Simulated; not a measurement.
# B2W: the cost of one run

Program: an electronic-structure code. Level of theory: DFT PBE, scalar-relativistic, plane waves, PAW. These are calculated values, not measurements.

1 further run of the same task is left out (set aside as unsound or not needed).

**1. Starting point**

The structure is hexagonal, space group P6_3/mmc (No. 194). Conventional cell: a = 3.018 Å, b = 3.018 Å, c = 14.053 Å, α = 90.00°, β = 90.00°, γ = 120.00°. B (site symmetry 3m) is surrounded by 3 B at 1.86 Å and 4 W at 2.22 to 2.35 Å. B (site symmetry -6m2) is surrounded by 3 B at 1.74 Å and 6 W at 2.38 Å. Around W (site symmetry 3m) lie 10 B at 2.22 to 2.38 Å.

As a file:

```xyz
12
Lattice="3.0179 0.0000 0.0000 -1.5089 2.6136 0.0000 0.0000 0.0000 14.0529" Properties=species:S:1:pos:R:3 pbc="T T T"
B     0.0000    1.7424   13.7299
B     1.5089    0.8712    6.7035
B     0.0000    1.7424    7.3494
B     1.5089    0.8712    0.3230
B     0.0000    1.7424   10.5397
B     1.5089    0.8712    3.5132
B     0.0000    0.0000    3.5132
B     0.0000    0.0000   10.5397
W     0.0000    1.7424    1.8992
W     1.5089    0.8712    8.9256
W     0.0000    1.7424    5.1273
W     1.5089    0.8712   12.1537
```

At a tolerance of 0.05 Å it has space group P6_3/mmc (No. 194); it has 9.24 Å³/atom, an uncorrected energy of -0.34 eV/atom over the elements.

**2. Bands, states and charges**

File input.yaml:

```yaml
crystal:
  lattice:
    - [3.0178772374, 0.0, 0.0]
    - [-1.5089386187, 2.6135583531, 0.0]
    - [0.0, 0.0, 14.0529010415]
  atoms:
    - { symbol: B, position: [0.3333333333, 0.6666666667, 0.977017951] }
    - { symbol: B, position: [0.6666666667, 0.3333333333, 0.477017951] }
    - { symbol: B, position: [0.3333333333, 0.6666666667, 0.522982049] }
    - { symbol: B, position: [0.6666666667, 0.3333333333, 0.022982049] }
    - { symbol: B, position: [0.3333333333, 0.6666666667, 0.75] }
    - { symbol: B, position: [0.6666666667, 0.3333333333, 0.25] }
    - { symbol: B, position: [0.0, 0.0, 0.25] }
    - { symbol: B, position: [0.0, 0.0, 0.75] }
    - { symbol: W, position: [0.3333333333, 0.6666666667, 0.1351463856] }
    - { symbol: W, position: [0.6666666667, 0.3333333333, 0.6351463856] }
    - { symbol: W, position: [0.3333333333, 0.6666666667, 0.3648536144] }
    - { symbol: W, position: [0.6666666667, 0.3333333333, 0.8648536144] }
basis:
  ecutwfc: 420
kpoints:
  mp_grid: { grid: [12, 12, 4] }
  band_path:
    path:
      - [[0.0, 0.0, 0.0], [0.5, 0.0, 0.0], [0.33333333, 0.33333333, 0.0], [0.0, 0.0, 0.0], [0.0, 0.0, 0.5], [0.5, 0.0, 0.5], [0.33333333, 0.33333333, 0.5], [0.0, 0.0, 0.5]]
      - [[0.5, 0.0, 0.5], [0.5, 0.0, 0.0]]
      - [[0.33333333, 0.33333333, 0.5], [0.33333333, 0.33333333, 0.0]]
    npoints: 10
hamiltonian:
  xc: pbe
scf:
  occupations: { method: gaussian, width: 0.1 }
  n_extra_bands: 30
output:
  forces: true
  stress: true
  eigenvalues: true
  populations: true
  dos: { projected: true, de: 0.02, nscf_kmesh: { grid: [15, 15, 5] } }
  bader: false
```

Launch:

```
$ dft run input.yaml --threads 1 --pin off --max-ram 2560MiB --backend cpu --events-out ev --progress --plain --runs-dir out
```

Q: Estimate wall time and peak memory on 1 thread of Intel Xeon Platinum 8259CL at 2.50GHz (Skylake/Cascade Lake), shared host.

About 69 s, with a peak of 0.76 GiB.
